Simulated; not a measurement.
# GaNH2 (singlet): PBE, r2SCAN, PBE0, B3LYP, wB97M-V, B2PLYP, RPA-PBE over vertical spin and charge gaps, cc-pVTZ

Aim: run GaNH2 (singlet) with these functionals over vertical spin and charge gaps, and hold them against the top wave-function level at the same points.

Program: an electronic-structure code, Gaussian basis. Level of theory: cc-pVTZ, all electrons in the functionals, frozen cores in the correlation of double hybrids and RPA. These are calculated values, not measurements.

To be run: PBE, r2SCAN, PBE0, B3LYP, wB97M-V, B2PLYP, RPA-PBE, at charge 0, singlet; charge 0, triplet; charge 1, doublet.

7 further runs of the same task are left out: 4 for a known fault of the program, 3 set aside as unsound or not needed.

### 1 The system

The geometry is a PBE0/def2-TZVP stationary point (not a proven minimum). No spin-orbit coupling is included. The filled d shell of Ga may be among the frozen orbitals whatever the setting's name suggests; the logs give the count.

4 atoms, charge 0, spin multiplicity 1.

Atoms are counted from 1 here; the program's logs count them from 0.

Bond lengths: N1–Ga2 1.692 Å, N1–H3 1.013 Å, Ga2–H4 1.530 Å. Angles: Ga2–N1–H3 122.2°, N1–Ga2–H4 164.2°.

No dispersion term is added; wB97M-V holds VV10 nonlocal correlation. B3LYP takes the VWN-RPA correlation.

The geometry shown and the zero of energy belong to the point charge 0, singlet. The yardstick, RCCSD(T), and other wave-function levels (R restricted, U unrestricted, valence and pair active spaces) come from earlier runs.

### 2 PBE, charge 0, singlet

The input, in.yaml:

```yaml
crystal:
  periodic: [false, false, false]
  atoms:
    - {symbol: N, position_ang: [0.000000, -0.153152, 1.398194]}
    - {symbol: Ga, position_ang: [0.000000, 0.024866, -0.284267]}
    - {symbol: H, position_ang: [0.000000, 0.642469, 2.025804]}
    - {symbol: H, position_ang: [0.000000, -0.234291, -1.791777]}
basis:
  gaussian: {orbitals: cc-pVTZ}
hamiltonian: {xc: {name: PBE}}
output: {orbitals: {seedname: orbitals}}
```

Started as:

```bash
$ dft run in.yaml --threads 1 --pin off --events-out ev --progress --plain --max-ram 2816MiB --backend cpu
```

What it wrote:

```text
Functional definition: PBE
  name "PBE"
  cite "Perdew, Burke & Ernzerhof, Phys. Rev. Lett. 77, 3865 (1996) doi:10.1103/PhysRevLett.77.3865"
  parent pbe
  parameter kappa = 0.804
  parameter beta = 0.06672455060314922
  exchange = pbe_x(kappa = kappa, mu = beta*pi^2/3)
  correlation = pbe_c(beta = beta)
658 factors; their error is unknown
mean field evaluation 1: about -53873.4454 eV, gradient 9.2e1 eV
mean field evaluation 2: about -53734.8543 eV, gradient 1.7e2 eV
mean field evaluation 4: about -53887.9892 eV, gradient 3.3e1 eV
mean field evaluation 8: about -53890.8441 eV, gradient 7.6e-1 eV
mean field evaluation 16: about -53890.8327 eV, gradient 2.1e-5 eV
mean field -53890.83266961 eV, -1980.4515720898 hartree, gradient 2.1e-5 eV, S^2 0.000000; 0 other end points of the search recorded, 0 dependent functions left out
reference -53890.83270455 eV, -1980.4515733740 hartree; 20, 20 occupied and 81, 81 virtual orbitals, 658 factors
Total energy: -53890.83270455 eV, -1980.4515733740 hartree
```

Wall time 1 s (1 thread of AMD EPYC 7R13, shared host).

### 3 PBE, charge 0, triplet

Edit in.yaml of step 2 so:

```diff
@@ -9,2 +9,3 @@
   gaussian: {orbitals: cc-pVTZ}
+magnetization: {spin_polarized: true, initial_magnetization: 2}
 hamiltonian: {xc: {name: PBE}}
```

Started as:

```bash
$ dft run in.yaml --threads 2 --pin off --events-out ev --progress --plain --max-ram 16896MiB --backend cuda --devices 0, --max-vram 18GiB
```

What it wrote, shortened:

```text
Functional definition: PBE
  name "PBE"
  cite "Perdew, Burke & Ernzerhof, Phys. Rev. Lett. 77, 3865 (1996) doi:10.1103/PhysRevLett.77.3865"
  parent pbe
[...]
658 factors; their error is unknown
[...]
mean field -53887.60269435 eV, -1980.3328726885 hartree, gradient 3.7e-6 eV, S^2 2.003395; 14 other end points of the search recorded, 0 dependent functions left out
reference -53887.60273297 eV, -1980.3328741075 hartree; 21, 19 occupied and 80, 82 virtual orbitals, 658 factors
Total energy: -53887.60273297 eV, -1980.3328741075 hartree
```

It took 4.1 s on 1 × H100 (card shared with other runs) with 2 threads of AMD EPYC 7R13, shared host; peak host memory 0.8 GiB.

From the report: ⟨S²⟩ of the determinant 2.003 (pure triplet: 2.00).

From charge 0, singlet: +3.230 eV.

### 4 PBE, charge 1, doublet

Edit in.yaml of step 3 so:

```diff
@@ -9,3 +9,4 @@
   gaussian: {orbitals: cc-pVTZ}
-magnetization: {spin_polarized: true, initial_magnetization: 2}
+total_charge: 1
+magnetization: {spin_polarized: true, initial_magnetization: 1}
 hamiltonian: {xc: {name: PBE}}
```

The command is unchanged.

What it wrote:

```text
Functional definition: PBE
  name "PBE"
  cite "Perdew, Burke & Ernzerhof, Phys. Rev. Lett. 77, 3865 (1996) doi:10.1103/PhysRevLett.77.3865"
  parent pbe
  parameter kappa = 0.804
  parameter beta = 0.06672455060314922
  exchange = pbe_x(kappa = kappa, mu = beta*pi^2/3)
  correlation = pbe_c(beta = beta)
658 factors; their error is unknown
mean field evaluation 1: about -53837.1060 eV, gradient 9.6e1 eV
mean field evaluation 2: about -53588.0094 eV, gradient 1.5e2 eV
mean field evaluation 4: about -53870.2862 eV, gradient 4.2e1 eV
mean field evaluation 8: about -53881.9383 eV, gradient 4.0e-1 eV
mean field evaluation 16: about -53881.9268 eV, gradient 1.7e-4 eV
mean field evaluation 32: about -53881.2243 eV, gradient 3.7e-1 eV
mean field -53881.92683367 eV, -1980.1242886556 hartree, gradient 4.3e-5 eV, S^2 0.753863; 4 other end points of the search recorded, 0 dependent functions left out
reference -53881.92687184 eV, -1980.1242900585 hartree; 20, 19 occupied and 81, 82 virtual orbitals, 658 factors
Total energy: -53881.92687184 eV, -1980.1242900585 hartree
```

Run time: 3 s. Hardware: 1 × H100 (card shared with other runs) with 2 threads of AMD EPYC 7R13, shared host; peak host memory 0.8 GiB.

From the report: ⟨S²⟩ of the determinant 0.754 (pure doublet: 0.75).

From charge 0, singlet: +8.906 eV.

### 5 r2SCAN, charge 0, singlet

Edit in.yaml of step 4 so:

```diff
@@ -9,5 +9,3 @@
   gaussian: {orbitals: cc-pVTZ}
-total_charge: 1
-magnetization: {spin_polarized: true, initial_magnetization: 1}
-hamiltonian: {xc: {name: PBE}}
-output: {orbitals: {seedname: orbitals}}
+hamiltonian: {xc: {name: r2SCAN}}
+output: {forces: true}
```

Started as:

```bash
$ dft run in.yaml --threads 1 --pin off --events-out ev --progress --plain --max-ram 2816MiB --backend cpu
```

What it wrote, shortened:

```text
Functional definition: r2SCAN
  name "r2SCAN"
  cite "Furness, Kaplan, Ning, Perdew & Sun, J. Phys. Chem. Lett. 11, 8208 (2020) doi:10.1021/acs.jpclett.0c02405"
  cite "Furness, Kaplan, Ning, Perdew & Sun, J. Phys. Chem. Lett. 11, 9248 (2020) doi:10.1021/acs.jpclett.0c03077"
  parent r2scan
[...]
658 factors; their error is unknown
[...]
mean field -53899.33349914 eV, -1980.7639718131 hartree, gradient 2.1e-5 eV, S^2 0.000000; 0 other end points of the search recorded, 0 dependent functions left out
[...]
reference -53899.33351011 eV, -1980.7639722160 hartree; 20, 20 occupied and 81, 81 virtual orbitals, 658 factors
Total energy: -53899.33351011 eV, -1980.7639722160 hartree
Atom 0 at     0.000000    -0.153152     1.398194 Å, force     0.000000    -0.109069    -0.018178 eV/Å
Atom 1 at     0.000000     0.024866    -0.284267 Å, force    -0.000000     0.075827    -0.154636 eV/Å
Atom 2 at     0.000000     0.642469     2.025804 Å, force     0.000000     0.055794     0.023876 eV/Å
Atom 3 at     0.000000    -0.234291    -1.791777 Å, force     0.000000    -0.022553     0.148937 eV/Å
Dipole moment:    -0.000000     0.235880    -0.507409 e Å
```

Wall time 2.3 s (1 thread of AMD EPYC 7R13, shared host).

### 6 r2SCAN, charge 0, triplet

Edit in.yaml of step 5 so:

```diff
@@ -9,3 +9,3 @@
   gaussian: {orbitals: cc-pVTZ}
+magnetization: {spin_polarized: true, initial_magnetization: 2}
 hamiltonian: {xc: {name: r2SCAN}}
-output: {forces: true}
```

Started as:

```bash
$ dft run in.yaml --threads 2 --pin off --events-out ev --progress --plain --max-ram 16896MiB --backend cuda --devices 0, --max-vram 18GiB
```

What it wrote, shortened:

```text
Functional definition: r2SCAN
  name "r2SCAN"
  cite "Furness, Kaplan, Ning, Perdew & Sun, J. Phys. Chem. Lett. 11, 8208 (2020) doi:10.1021/acs.jpclett.0c02405"
  cite "Furness, Kaplan, Ning, Perdew & Sun, J. Phys. Chem. Lett. 11, 9248 (2020) doi:10.1021/acs.jpclett.0c03077"
  parent r2scan
[...]
658 factors; their error is unknown
[...]
mean field -53896.41137496 eV, -1980.6565857299 hartree, gradient 6.7e-6 eV, S^2 2.007249; 15 other end points of the search recorded, 0 dependent functions left out
reference -53896.41139061 eV, -1980.6565863052 hartree; 21, 19 occupied and 80, 82 virtual orbitals, 658 factors
Total energy: -53896.41139061 eV, -1980.6565863052 hartree
```

Wall time 7 s (1 × H100 (card shared with other runs) with 2 threads of AMD EPYC 7R13, shared host); peak host memory 0.82 GiB.

From the report: ⟨S²⟩ of the determinant 2.007 (pure triplet: 2.00).

From charge 0, singlet: +2.922 eV.

### 7 r2SCAN, charge 1, doublet

Edit in.yaml of step 6 so:

```diff
@@ -9,3 +9,4 @@
   gaussian: {orbitals: cc-pVTZ}
-magnetization: {spin_polarized: true, initial_magnetization: 2}
+total_charge: 1
+magnetization: {spin_polarized: true, initial_magnetization: 1}
 hamiltonian: {xc: {name: r2SCAN}}
```

Same command.

What it wrote, shortened:

```text
Functional definition: r2SCAN
  name "r2SCAN"
  cite "Furness, Kaplan, Ning, Perdew & Sun, J. Phys. Chem. Lett. 11, 8208 (2020) doi:10.1021/acs.jpclett.0c02405"
  cite "Furness, Kaplan, Ning, Perdew & Sun, J. Phys. Chem. Lett. 11, 9248 (2020) doi:10.1021/acs.jpclett.0c03077"
  parent r2scan
[...]
658 factors; their error is unknown
[...]
mean field -53890.64272032 eV, -1980.4445915822 hartree, gradient 3.7e-5 eV, S^2 0.756605; 3 other end points of the search recorded, 0 dependent functions left out
reference -53890.64273534 eV, -1980.4445921342 hartree; 20, 19 occupied and 81, 82 virtual orbitals, 658 factors
Total energy: -53890.64273534 eV, -1980.4445921342 hartree
```

Run time: 3.8 s. Hardware: 1 × H100 (card shared with other runs) with 2 threads of AMD EPYC 7R13, shared host; peak host memory 0.82 GiB.

From the report: ⟨S²⟩ of the determinant 0.757 (pure doublet: 0.75).

From charge 0, singlet: +8.691 eV.

### 8 PBE0, charge 0, singlet

Edit in.yaml of step 7 so:

```diff
@@ -9,4 +9,3 @@
   gaussian: {orbitals: cc-pVTZ}
-total_charge: 1
-magnetization: {spin_polarized: true, initial_magnetization: 1}
-hamiltonian: {xc: {name: r2SCAN}}
+hamiltonian: {xc: {name: PBE0}}
+output: {forces: true, orbitals: {seedname: orbitals}}
```

Started as:

```bash
$ dft run in.yaml --threads 1 --pin off --events-out ev --progress --plain --max-ram 2816MiB --backend cpu
```

What it wrote, shortened:

```text
Functional definition: PBE0
  name "PBE0"
  cite "Adamo & Barone, J. Chem. Phys. 110, 6158 (1999) doi:10.1063/1.478522"
  cite "Perdew, Burke & Ernzerhof, Phys. Rev. Lett. 77, 3865 (1996) doi:10.1103/PhysRevLett.77.3865"
  parent pbe
[...]
698 factors; their error is unknown
[...]
mean field -53891.70544652 eV, -1980.4836460495 hartree, gradient 7.2e-6 eV, S^2 0.000000; 0 other end points of the search recorded, 0 dependent functions left out
[...]
reference -53891.70547282 eV, -1980.4836470162 hartree; 20, 20 occupied and 81, 81 virtual orbitals, 698 factors
Total energy: -53891.70547282 eV, -1980.4836470162 hartree
Atom 0 at     0.000000    -0.153152     1.398194 Å, force    -0.000000    -0.006199    -0.024402 eV/Å
Atom 1 at     0.000000     0.024866    -0.284267 Å, force     0.000000     0.018091     0.005348 eV/Å
Atom 2 at     0.000000     0.642469     2.025804 Å, force     0.000000    -0.005984    -0.016826 eV/Å
Atom 3 at     0.000000    -0.234291    -1.791777 Å, force    -0.000000    -0.005908     0.035879 eV/Å
Dipole moment:    -0.000000     0.255515    -0.555492 e Å
```

Run time: 1.6 s. Hardware: 1 thread of AMD EPYC 7R13, shared host.

### 9 PBE0, charge 0, triplet

Edit in.yaml of step 8 so:

```diff
@@ -9,3 +9,4 @@
   gaussian: {orbitals: cc-pVTZ}
+magnetization: {spin_polarized: true, initial_magnetization: 2}
 hamiltonian: {xc: {name: PBE0}}
-output: {forces: true, orbitals: {seedname: orbitals}}
+output: {orbitals: {seedname: orbitals}}
```

Started as:

```bash
$ dft run in.yaml --threads 2 --pin off --events-out ev --progress --plain --max-ram 16896MiB --backend cuda --devices 0, --max-vram 18GiB
```

What it wrote:

```text
Functional definition: PBE0
  name "PBE0"
  cite "Adamo & Barone, J. Chem. Phys. 110, 6158 (1999) doi:10.1063/1.478522"
  cite "Perdew, Burke & Ernzerhof, Phys. Rev. Lett. 77, 3865 (1996) doi:10.1103/PhysRevLett.77.3865"
  parent pbe
  parameter a = 0.25
  parameter kappa = 0.804
  parameter beta = 0.06672455060314922
  exchange = (1 - a)*pbe_x(kappa = kappa, mu = beta*pi^2/3) + a*exact_x
  correlation = pbe_c(beta = beta)
698 factors; their error is unknown
mean field evaluation 1: about -53884.6109 eV, gradient 3.1e1 eV
mean field evaluation 2: about -53878.4636 eV, gradient 4.7e1 eV
mean field evaluation 4: about -53888.6039 eV, gradient 1.4e0 eV
mean field evaluation 8: about -53888.6374 eV, gradient 1.5e-1 eV
mean field evaluation 16: about -53888.8375 eV, gradient 5.1e-4 eV
mean field evaluation 32: about -53888.8292 eV, gradient 5.3e-1 eV
mean field -53888.83747046 eV, -1980.3782498734 hartree, gradient 4.5e-6 eV, S^2 2.004849; 4 other end points of the search recorded, 0 dependent functions left out
reference -53888.83749964 eV, -1980.3782509456 hartree; 21, 19 occupied and 80, 82 virtual orbitals, 698 factors
Total energy: -53888.83749964 eV, -1980.3782509456 hartree
```

Run time: 2.2 s. Hardware: 1 × H100 (card shared with other runs) with 2 threads of AMD EPYC 7R13, shared host; peak host memory 0.81 GiB.

From the report: ⟨S²⟩ of the determinant 2.005 (pure triplet: 2.00).

From charge 0, singlet: +2.868 eV.

### 10 PBE0, charge 1, doublet

Edit in.yaml of step 9 so:

```diff
@@ -9,3 +9,4 @@
   gaussian: {orbitals: cc-pVTZ}
-magnetization: {spin_polarized: true, initial_magnetization: 2}
+total_charge: 1
+magnetization: {spin_polarized: true, initial_magnetization: 1}
 hamiltonian: {xc: {name: PBE0}}
```

The command is unchanged.

What it wrote:

```text
Functional definition: PBE0
  name "PBE0"
  cite "Adamo & Barone, J. Chem. Phys. 110, 6158 (1999) doi:10.1063/1.478522"
  cite "Perdew, Burke & Ernzerhof, Phys. Rev. Lett. 77, 3865 (1996) doi:10.1103/PhysRevLett.77.3865"
  parent pbe
  parameter a = 0.25
  parameter kappa = 0.804
  parameter beta = 0.06672455060314922
  exchange = (1 - a)*pbe_x(kappa = kappa, mu = beta*pi^2/3) + a*exact_x
  correlation = pbe_c(beta = beta)
698 factors; their error is unknown
mean field evaluation 1: about -53846.1824 eV, gradient 8.4e1 eV
mean field evaluation 2: about -53651.5960 eV, gradient 1.4e2 eV
mean field evaluation 4: about -53876.3499 eV, gradient 3.2e1 eV
mean field evaluation 8: about -53882.9169 eV, gradient 3.0e-1 eV
mean field evaluation 16: about -53883.1150 eV, gradient 1.8e-3 eV
mean field evaluation 32: about -53882.4058 eV, gradient 1.2e-5 eV
mean field -53883.11495261 eV, -1980.1679512213 hartree, gradient 2.8e-5 eV, S^2 0.754786; 3 other end points of the search recorded, 0 dependent functions left out
reference -53883.11498101 eV, -1980.1679522651 hartree; 20, 19 occupied and 81, 82 virtual orbitals, 698 factors
Total energy: -53883.11498101 eV, -1980.1679522651 hartree
```

It took 2.5 s on 1 × H100 (card shared with other runs) with 2 threads of AMD EPYC 7R13, shared host; peak host memory 0.81 GiB.

From the report: ⟨S²⟩ of the determinant 0.755 (pure doublet: 0.75).

From charge 0, singlet: +8.590 eV.

### 11 B3LYP, charge 0, singlet

Edit in.yaml of step 10 so:

```diff
@@ -9,5 +9,2 @@
   gaussian: {orbitals: cc-pVTZ}
-total_charge: 1
-magnetization: {spin_polarized: true, initial_magnetization: 1}
-hamiltonian: {xc: {name: PBE0}}
-output: {orbitals: {seedname: orbitals}}
+hamiltonian: {xc: {name: B3LYP}}
```

Started as:

```bash
$ dft run in.yaml --threads 1 --pin off --events-out ev --progress --plain --max-ram 2816MiB --backend cpu
```

What it wrote, shortened:

```text
Functional definition: B3LYP
  name "B3LYP"
  cite "Stephens, Devlin, Chabalowski & Frisch, J. Phys. Chem. 98, 11623 (1994) doi:10.1021/j100096a001"
  cite "Becke, Phys. Rev. A 38, 3098 (1988) doi:10.1103/PhysRevA.38.3098"
  cite "Lee, Yang & Parr, Phys. Rev. B 37, 785 (1988) doi:10.1103/PhysRevB.37.785"
  cite "Vosko, Wilk & Nusair, Can. J. Phys. 58, 1200 (1980) doi:10.1139/p80-159"
[...]
687 factors; their error is unknown
[...]
mean field -53901.91393105 eV, -1980.8588009366 hartree, gradient 2.0e-5 eV, S^2 0.000000; 0 other end points of the search recorded, 0 dependent functions left out
reference -53901.91413361 eV, -1980.8588083805 hartree; 20, 20 occupied and 81, 81 virtual orbitals, 687 factors
Total energy: -53901.91413361 eV, -1980.8588083805 hartree
```

Run time: 1.2 s. Hardware: 1 thread of AMD EPYC 7R13, shared host.

### 12 B3LYP, charge 0, triplet

Edit in.yaml of step 11 so:

```diff
@@ -9,2 +9,3 @@
   gaussian: {orbitals: cc-pVTZ}
+magnetization: {spin_polarized: true, initial_magnetization: 2}
 hamiltonian: {xc: {name: B3LYP}}
```

Started as:

```bash
$ dft run in.yaml --threads 2 --pin off --events-out ev --progress --plain --max-ram 16896MiB --backend cuda --devices 0, --max-vram 18GiB
```

What it wrote, shortened:

```text
Functional definition: B3LYP
  name "B3LYP"
  cite "Stephens, Devlin, Chabalowski & Frisch, J. Phys. Chem. 98, 11623 (1994) doi:10.1021/j100096a001"
  cite "Becke, Phys. Rev. A 38, 3098 (1988) doi:10.1103/PhysRevA.38.3098"
  cite "Lee, Yang & Parr, Phys. Rev. B 37, 785 (1988) doi:10.1103/PhysRevB.37.785"
  cite "Vosko, Wilk & Nusair, Can. J. Phys. 58, 1200 (1980) doi:10.1139/p80-159"
[...]
687 factors; their error is unknown
[...]
mean field -53898.91199867 eV, -1980.7484819564 hartree, gradient 5.4e-6 eV, S^2 2.004266; 7 other end points of the search recorded, 0 dependent functions left out
reference -53898.91220539 eV, -1980.7484895533 hartree; 21, 19 occupied and 80, 82 virtual orbitals, 687 factors
Total energy: -53898.91220539 eV, -1980.7484895533 hartree
```

Run time: 2.8 s. Hardware: 1 × H100 (card shared with other runs) with 2 threads of AMD EPYC 7R13, shared host; peak host memory 0.82 GiB.

From the report: ⟨S²⟩ of the determinant 2.004 (pure triplet: 2.00).

From charge 0, singlet: +3.002 eV.

### 13 B3LYP, charge 1, doublet

Edit in.yaml of step 12 so:

```diff
@@ -9,3 +9,4 @@
   gaussian: {orbitals: cc-pVTZ}
-magnetization: {spin_polarized: true, initial_magnetization: 2}
+total_charge: 1
+magnetization: {spin_polarized: true, initial_magnetization: 1}
 hamiltonian: {xc: {name: B3LYP}}
```

Launched as before.

What it wrote, shortened:

```text
Functional definition: B3LYP
  name "B3LYP"
  cite "Stephens, Devlin, Chabalowski & Frisch, J. Phys. Chem. 98, 11623 (1994) doi:10.1021/j100096a001"
  cite "Becke, Phys. Rev. A 38, 3098 (1988) doi:10.1103/PhysRevA.38.3098"
  cite "Lee, Yang & Parr, Phys. Rev. B 37, 785 (1988) doi:10.1103/PhysRevB.37.785"
  cite "Vosko, Wilk & Nusair, Can. J. Phys. 58, 1200 (1980) doi:10.1139/p80-159"
[...]
687 factors; their error is unknown
[...]
mean field -53893.15486511 eV, -1980.5369112003 hartree, gradient 9.2e-6 eV, S^2 0.754388; 3 other end points of the search recorded, 0 dependent functions left out
reference -53893.15506821 eV, -1980.5369186642 hartree; 20, 19 occupied and 81, 82 virtual orbitals, 687 factors
Total energy: -53893.15506821 eV, -1980.5369186642 hartree
```

It took 7 s on 1 × H100 (card shared with other runs) with 2 threads of AMD EPYC 7R13, shared host; peak host memory 0.81 GiB.

From the report: ⟨S²⟩ of the determinant 0.754 (pure doublet: 0.75).

From charge 0, singlet: +8.759 eV.

### 14 wB97M-V, charge 0, singlet

Edit in.yaml of step 13 so:

```diff
@@ -9,4 +9,3 @@
   gaussian: {orbitals: cc-pVTZ}
-total_charge: 1
-magnetization: {spin_polarized: true, initial_magnetization: 1}
-hamiltonian: {xc: {name: B3LYP}}
+hamiltonian: {xc: {name: wB97M-V}}
+output: {forces: true, orbitals: {seedname: orbitals}}
```

Started as:

```bash
$ dft run in.yaml --threads 1 --pin off --events-out ev --progress --plain --max-ram 2816MiB --backend cpu
```

What it wrote, shortened:

```text
Functional definition: wB97M-V
  name "wB97M-V"
  cite "Mardirossian & Head-Gordon, J. Chem. Phys. 144, 214110 (2016) doi:10.1063/1.4952647"
  cite "Becke, J. Chem. Phys. 107, 8554 (1997) doi:10.1063/1.475007"
  cite "Vydrov & Van Voorhis, J. Chem. Phys. 133, 244103 (2010) doi:10.1063/1.3521275"
  # Of w^i u^j: cxij and so on, Table III.
[...]
  gx(w, u) = 1 - cx + cx01*u + cx10*w
  gss(w, u) = css00 + css04*u^4 + css10*w + css20*w^2 + css43*w^4*u^3
  gos(w, u) = cos00 + cos10*w + (cos20 + cos21*u)*w^2 + (cos60 + cos61*u)*w^6
[...]
      + integral(e_c_pw_mod_opposite_spin*gos(b97_w_opposite, b97_u_opposite)) + vv10(b, c)
675 factors; their error is unknown
150 factors; integrals over basis functions are off by at most 1.7e-5 eV
[...]
mean field -53896.90226436 eV, -1980.6746255826 hartree, gradient 7.7e-5 eV, S^2 0.000000; 0 other end points of the search recorded, 0 dependent functions left out
[...]
reference -53896.90230673 eV, -1980.6746271399 hartree; 20, 20 occupied and 81, 81 virtual orbitals, 675 factors
Total energy: -53896.90230673 eV, -1980.6746271399 hartree
Atom 0 at     0.000000    -0.153152     1.398194 Å, force    -0.000000     0.082478    -0.158921 eV/Å
Atom 1 at     0.000000     0.024866    -0.284267 Å, force    -0.000000    -0.085294    -0.016401 eV/Å
Atom 2 at     0.000000     0.642469     2.025804 Å, force     0.000000    -0.042059    -0.010163 eV/Å
Atom 3 at     0.000000    -0.234291    -1.791777 Å, force     0.000000     0.044875     0.185485 eV/Å
Dipole moment:    -0.000000     0.267574    -0.587911 e Å
```

Run time: 4.6 s. Hardware: 1 thread of AMD EPYC 7R13, shared host; peak memory 0.25 GiB.

(Continued in part 2 of 2.)
